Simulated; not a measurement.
# C₃H₆Si: one molecule under many settings

Aim: run C₃H₆Si under a spread of inputs, and see what each costs and gives.

The runs use an electronic-structure code, Gaussian basis; the settings change from run to run.

### Step 1. The geometry

An earlier PBE0-D4 in a triple-zeta def2 set relaxation fixed the geometry.

SMILES `C1=C[SiH2]C1`, 10 atoms, charge 0, spin multiplicity 1.

Atoms are counted from 1 here; the program's logs count them from 0.

Bond lengths: C1–C2 1.343 Å, C1–C4 1.517 Å, C1–H5 1.091 Å, C2–Si3 1.852 Å, C2–H6 1.082 Å, Si3–C4 1.897 Å, Si3–H7 1.490 Å, Si3–H8 1.490 Å, C4–H9 1.093 Å, C4–H10 1.093 Å. Angles: C2–C1–C4 109.1°, C2–C1–H5 126.9°, C4–C1–H5 124.1°, C1–C2–Si3 90.3°, C1–C2–H6 126.9°, Si3–C2–H6 142.8°, C2–Si3–C4 76.9°, C2–Si3–H7 118.0°, C2–Si3–H8 118.0°, C4–Si3–H7 117.1°, C4–Si3–H8 117.1°, H7–Si3–H8 107.6°, C1–C4–Si3 83.7°, C1–C4–H9 114.1°, C1–C4–H10 114.1°, Si3–C4–H9 117.5°, Si3–C4–H10 117.5°, H9–C4–H10 108.4°.

As a file:

```
atom    x (Å)    y (Å)    z (Å)
  C1  -0.7437   0.7956  -0.2679
  C2  -1.1116  -0.4824  -0.4578
 Si3   0.5322  -1.0606   0.1695
  C4   0.6665   0.8279   0.2892
  H5  -1.3408   1.6861  -0.4718
  H6  -2.0594  -0.8344  -0.8437
  H7   1.4438  -1.7473  -0.7886
  H8   0.5630  -1.8266   1.4473
  H9   0.7416   1.2661   1.2875
 H10   1.3913   1.3244  -0.3606
```

### Step 2. B97M-V/x2c-TZVPPall

This run has coordinates scaled by 1.12.

Contents of in.yaml:

```yaml
crystal:
  periodic: [false, false, false]
  atoms:
    - {symbol: C, position_ang: [-0.832903, 0.891070, -0.300016]}
    - {symbol: C, position_ang: [-1.244978, -0.540234, -0.512708]}
    - {symbol: Si, position_ang: [0.596089, -1.187904, 0.189790]}
    - {symbol: C, position_ang: [0.746535, 0.927284, 0.323945]}
    - {symbol: H, position_ang: [-1.501641, 1.888400, -0.528454]}
    - {symbol: H, position_ang: [-2.306483, -0.934564, -0.944975]}
    - {symbol: H, position_ang: [1.617105, -1.957020, -0.883254]}
    - {symbol: H, position_ang: [0.630580, -2.045802, 1.620977]}
    - {symbol: H, position_ang: [0.830544, 1.417987, 1.441956]}
    - {symbol: H, position_ang: [1.558223, 1.483328, -0.403901]}
basis:
  gaussian: {orbitals: x2c-TZVPPall}
hamiltonian: {xc: {name: B97M-V}}
```

Started as:

```
dft run in.yaml --threads 2 --pin off --events-out ev --progress --plain --max-ram 4352MiB
```

The program printed:

```text
Functional definition: B97M-V
  name "B97M-V"
  cite "Mardirossian & Head-Gordon, J. Chem. Phys. 142, 074111 (2015) doi:10.1063/1.4907719"
  cite "Becke, J. Chem. Phys. 107, 8554 (1997) doi:10.1063/1.475007"
  cite "Vydrov & Van Voorhis, J. Chem. Phys. 133, 244103 (2010) doi:10.1063/1.3521275"
  # Of w^i u^j: cxij and so on, Table III.
  parameter cx00 = 1.000
  parameter cx01 = 1.308
  parameter cx02 = 1.901
  parameter cx10 = 0.416
  parameter cx11 = 3.070
  parameter css00 = 1.000
  parameter css02 = -1.855
  parameter css10 = -5.668
  parameter css32 = -20.497
  parameter css42 = -20.364
  parameter cos00 = 1.000
  parameter cos01 = 1.573
  parameter cos03 = -6.298
  parameter cos10 = 2.535
  parameter cos32 = -6.427
  parameter b = 6.0
  parameter c = 0.01
  gx(w, u) = cx00 + cx01*u + cx02*u^2 + (cx10 + cx11*u)*w
  gss(w, u) = css00 + css02*u^2 + css10*w + (css32*w^3 + css42*w^4)*u^2
  gos(w, u) = cos00 + cos01*u + cos03*u^3 + cos10*w + cos32*w^3*u^2
  exchange = spin_sum(e_x_unif_s*gx(b97_w, b97_u_x))
  correlation = spin_sum(e_c_pw_mod_same_spin*gss(b97_w, b97_u_same))
      + integral(e_c_pw_mod_opposite_spin*gos(b97_w_opposite, b97_u_opposite)) + vv10(b, c)
1196 factors; their error is unknown
mean field evaluation 1: about -11091.5238 eV, gradient 5.2e1 eV
mean field evaluation 2: about -11068.6973 eV, gradient 9.7e1 eV
mean field evaluation 4: about -11098.5164 eV, gradient 1.6e1 eV
mean field evaluation 8: about -11099.2180 eV, gradient 4.1e-1 eV
mean field evaluation 16: about -11099.1872 eV, gradient 4.8e-4 eV
mean field -11099.18721747 eV, -407.8876069428 hartree, gradient 4.2e-5 eV, S^2 0.000000; 0 other end points of the search recorded, 0 dependent functions left out
reference -11099.18728227 eV, -407.8876093241 hartree; 19, 19 occupied and 200, 200 virtual orbitals, 1196 factors
Total energy: -11099.18728227 eV, -407.8876093241 hartree
Relativity: scalar
```

Run time: 11 s. Hardware: 2 threads of Arm Neoverse V2, shared host.

### Step 3. BHLYP/ANO-RCC-VTZP

Options: a grid of angular degree 23, D3(BJ) dispersion, relativity set to scalar, the search for lower states set to light.

Contents of in.yaml:

```yaml
crystal:
  periodic: [false, false, false]
  atoms:
    - {symbol: C, position_ang: [-0.743663, 0.795598, -0.267872]}
    - {symbol: C, position_ang: [-1.111588, -0.482352, -0.457775]}
    - {symbol: Si, position_ang: [0.532222, -1.060628, 0.169455]}
    - {symbol: C, position_ang: [0.666549, 0.827932, 0.289236]}
    - {symbol: H, position_ang: [-1.340751, 1.686072, -0.471834]}
    - {symbol: H, position_ang: [-2.059360, -0.834432, -0.843728]}
    - {symbol: H, position_ang: [1.443844, -1.747340, -0.788619]}
    - {symbol: H, position_ang: [0.563018, -1.826609, 1.447301]}
    - {symbol: H, position_ang: [0.741557, 1.266060, 1.287461]}
    - {symbol: H, position_ang: [1.391270, 1.324400, -0.360626]}
basis:
  gaussian: {orbitals: ANO-RCC-VTZP, final_grid: {core_spheres: 8, valence_spheres: 7, degree: 23}}
hamiltonian: {xc: {name: BHLYP}, dispersion: d3bj, pseudopotentials: {relativity: scalar}}
scf: {lower_state_search: light}
```

Launched as before.

The program printed:

```text
Functional definition: BHLYP
  name "BHLYP"
  cite "Becke, J. Chem. Phys. 98, 1372 (1993) doi:10.1063/1.464304"
  cite "Becke, Phys. Rev. A 38, 3098 (1988) doi:10.1103/PhysRevA.38.3098"
  cite "Lee, Yang & Parr, Phys. Rev. B 37, 785 (1988) doi:10.1103/PhysRevB.37.785"
  parameter a = 0.5
  exchange = (1 - a)*b88_x + a*exact_x
  correlation = lyp_c
1498 factors; their error is unknown
mean field evaluation 1: about -11096.6537 eV, gradient 4.9e1 eV
mean field evaluation 2: about -11096.8104 eV, gradient 4.7e1 eV
mean field evaluation 4: about -11102.3636 eV, gradient 2.3e0 eV
mean field evaluation 8: about -11102.5390 eV, gradient 5.5e-2 eV
mean field -11102.53898991 eV, -408.0107823081 hartree, gradient 1.9e-5 eV, S^2 0.000000; 0 other end points of the search recorded, 0 dependent functions left out
reference -11102.53918708 eV, -408.0107895539 hartree; 19, 19 occupied and 189, 189 virtual orbitals, 1498 factors
Total energy: -11102.83188443 eV, -408.0215459830 hartree
Relativity: scalar
```

Wall time 3.9 s (2 threads of Arm Neoverse V2, shared host).

### Step 4. wB97M-V/6-31G*

Set apart from the defaults: the search for lower states set to off.

Edit in.yaml of step 3 so:

```diff
@@ -14,4 +14,4 @@
 basis:
-  gaussian: {orbitals: ANO-RCC-VTZP, final_grid: {core_spheres: 8, valence_spheres: 7, degree: 23}}
-hamiltonian: {xc: {name: BHLYP}, dispersion: d3bj, pseudopotentials: {relativity: scalar}}
-scf: {lower_state_search: light}
+  gaussian: {orbitals: "6-31G*"}
+hamiltonian: {xc: {name: wB97M-V}}
+scf: {lower_state_search: off}
```

Launched as before.

The program printed (excerpt; [...] marks lines left out):

```text
Functional definition: wB97M-V
  name "wB97M-V"
  cite "Mardirossian & Head-Gordon, J. Chem. Phys. 144, 214110 (2016) doi:10.1063/1.4952647"
  cite "Becke, J. Chem. Phys. 107, 8554 (1997) doi:10.1063/1.475007"
  cite "Vydrov & Van Voorhis, J. Chem. Phys. 133, 244103 (2010) doi:10.1063/1.3521275"
  # Of w^i u^j: cxij and so on, Table III.
[...]
  gx(w, u) = 1 - cx + cx01*u + cx10*w
  gss(w, u) = css00 + css04*u^4 + css10*w + css20*w^2 + css43*w^4*u^3
  gos(w, u) = cos00 + cos10*w + (cos20 + cos21*u)*w^2 + (cos60 + cos61*u)*w^6
[...]
      + integral(e_c_pw_mod_opposite_spin*gos(b97_w_opposite, b97_u_opposite)) + vv10(b, c)
[...]
788 factors; integrals over basis functions are off by at most 1.4e-3 eV
223 factors; integrals over basis functions are off by at most 3.5e-6 eV
[...]
mean field -11082.27664099 eV, -407.2661547195 hartree, gradient 3.8e-6 eV, S^2 0.000000; 0 other end points of the search recorded, 0 dependent functions left out
reference -11082.27667799 eV, -407.2661560790 hartree; 19, 19 occupied and 57, 57 virtual orbitals, 788 factors
Total energy: -11082.27667799 eV, -407.2661560790 hartree
Checks for a lower state left out: stability, starts, cluster_reference, orbital_swaps, neighbouring_geometries, increment
```

Run time: 2.7 s. Hardware: 2 threads of Arm Neoverse V2, shared host.

### Step 5. r2SCAN/cc-pVTZ-DK

Set apart from the defaults: a point charge of -1.00 e beside it.

Edit in.yaml of step 4 so:

```diff
@@ -14,4 +14,4 @@
 basis:
-  gaussian: {orbitals: "6-31G*"}
-hamiltonian: {xc: {name: wB97M-V}}
-scf: {lower_state_search: off}
+  gaussian: {orbitals: cc-pVTZ-DK, point_charges: [{charge: -1.00, position_ang: [4.088, -0.649, -0.013]}]}
+hamiltonian: {xc: {name: r2SCAN}}
+output: {forces: true}
```

Launched as before.

The program printed (excerpt; [...] marks lines left out):

```text
Functional definition: r2SCAN
  name "r2SCAN"
  cite "Furness, Kaplan, Ning, Perdew & Sun, J. Phys. Chem. Lett. 11, 8208 (2020) doi:10.1021/acs.jpclett.0c02405"
  cite "Furness, Kaplan, Ning, Perdew & Sun, J. Phys. Chem. Lett. 11, 9248 (2020) doi:10.1021/acs.jpclett.0c03077"
  parent r2scan
[...]
1124 factors; their error is unknown
[...]
mean field -11101.79090149 eV, -407.9832905655 hartree, gradient 2.5e-5 eV, S^2 0.000000; 0 other end points of the search recorded, 0 dependent functions left out
[...]
reference -11101.79091360 eV, -407.9832910107 hartree; 19, 19 occupied and 189, 189 virtual orbitals, 1124 factors
Total energy: -11101.79091360 eV, -407.9832910107 hartree
Relativity: scalar
Atom 0 at    -0.743663     0.795598    -0.267872 Å, force    -0.019895     0.182137     0.079468 eV/Å
Atom 1 at    -1.111588    -0.482352    -0.457775 Å, force    -0.377026    -0.098695    -0.002528 eV/Å
Atom 2 at     0.532222    -1.060628     0.169455 Å, force     1.308655    -0.131198    -0.135638 eV/Å
Atom 3 at     0.666549     0.827932     0.289236 Å, force    -0.177615     0.094948    -0.042284 eV/Å
Atom 4 at    -1.340751     1.686072    -0.471834 Å, force    -0.102633     0.105374    -0.080340 eV/Å
Atom 5 at    -2.059360    -0.834432    -0.843728 Å, force    -0.095430     0.045558    -0.053157 eV/Å
Atom 6 at     1.443844    -1.747340    -0.788619 Å, force    -0.203956    -0.001783     0.025562 eV/Å
Atom 7 at     0.563018    -1.826609     1.447301 Å, force    -0.171706    -0.021438     0.100293 eV/Å
Atom 8 at     0.741557     1.266060     1.287461 Å, force     0.015217    -0.003739    -0.005407 eV/Å
Atom 9 at     1.391270     1.324400    -0.360626 Å, force     0.086281    -0.183779     0.086986 eV/Å
Dipole moment:     0.407569     0.065105    -0.013124 e Å
```

Run time: 5.5 s. Hardware: 2 threads of Arm Neoverse V2, shared host.

Largest force 1.322 eV/Å, dipole 1.98 D.

### Step 6. LC-wPBE/def2-SVPD

Edit in.yaml of step 5 so:

```diff
@@ -14,4 +14,4 @@
 basis:
-  gaussian: {orbitals: cc-pVTZ-DK, point_charges: [{charge: -1.00, position_ang: [4.088, -0.649, -0.013]}]}
-hamiltonian: {xc: {name: r2SCAN}}
+  gaussian: {orbitals: def2-SVPD}
+hamiltonian: {xc: {name: LC-wPBE}}
 output: {forces: true}
```

The command is unchanged.

The program printed (excerpt; [...] marks lines left out):

```text
Functional definition: LC-wPBE
  name "LC-wPBE"
  cite "Vydrov & Scuseria, J. Chem. Phys. 125, 234109 (2006) doi:10.1063/1.2409292"
  cite "Heyd & Scuseria, J. Chem. Phys. 120, 7274 (2004) doi:10.1063/1.1668634"
  cite "Ernzerhof & Perdew, J. Chem. Phys. 109, 3313 (1998) doi:10.1063/1.476928"
  cite "Perdew, Burke & Ernzerhof, Phys. Rev. Lett. 77, 3865 (1996) doi:10.1103/PhysRevLett.77.3865"
  parent pbe
[...]
1119 factors; their error is unknown
586 factors; integrals over basis functions are off by at most 8.0e-6 eV
[...]
mean field -11075.87190023 eV, -407.0307848378 hartree, gradient 1.5e-5 eV, S^2 0.000000; 0 other end points of the search recorded, 0 dependent functions left out
[...]
reference -11075.87190024 eV, -407.0307848381 hartree; 19, 19 occupied and 113, 113 virtual orbitals, 1119 factors
Total energy: -11075.87190024 eV, -407.0307848381 hartree
Atom 0 at    -0.743663     0.795598    -0.267872 Å, force     0.063761    -0.062175     0.024382 eV/Å
Atom 1 at    -1.111588    -0.482352    -0.457775 Å, force     0.115325     0.034039     0.045994 eV/Å
Atom 2 at     0.532222    -1.060628     0.169455 Å, force     0.080000    -0.070197     0.029539 eV/Å
Atom 3 at     0.666549     0.827932     0.289236 Å, force    -0.015949    -0.182528    -0.013521 eV/Å
Atom 4 at    -1.340751     1.686072    -0.471834 Å, force    -0.136352     0.167977    -0.048113 eV/Å
Atom 5 at    -2.059360    -0.834432    -0.843728 Å, force    -0.234502    -0.082603    -0.095316 eV/Å
Atom 6 at     1.443844    -1.747340    -0.788619 Å, force     0.015992     0.007126    -0.027811 eV/Å
Atom 7 at     0.563018    -1.826609     1.447301 Å, force    -0.007476     0.005040     0.031479 eV/Å
Atom 8 at     0.741557     1.266060     1.287461 Å, force    -0.002623     0.086013     0.183996 eV/Å
Atom 9 at     1.391270     1.324400    -0.360626 Å, force     0.121826     0.097308    -0.130629 eV/Å
Dipole moment:    -0.034666     0.119567    -0.009442 e Å
```

Run time: 2.5 s. Hardware: 2 threads of Arm Neoverse V2, shared host.

Largest force 0.266 eV/Å, dipole 0.60 D.

(Part 1 of 2 ends here.)
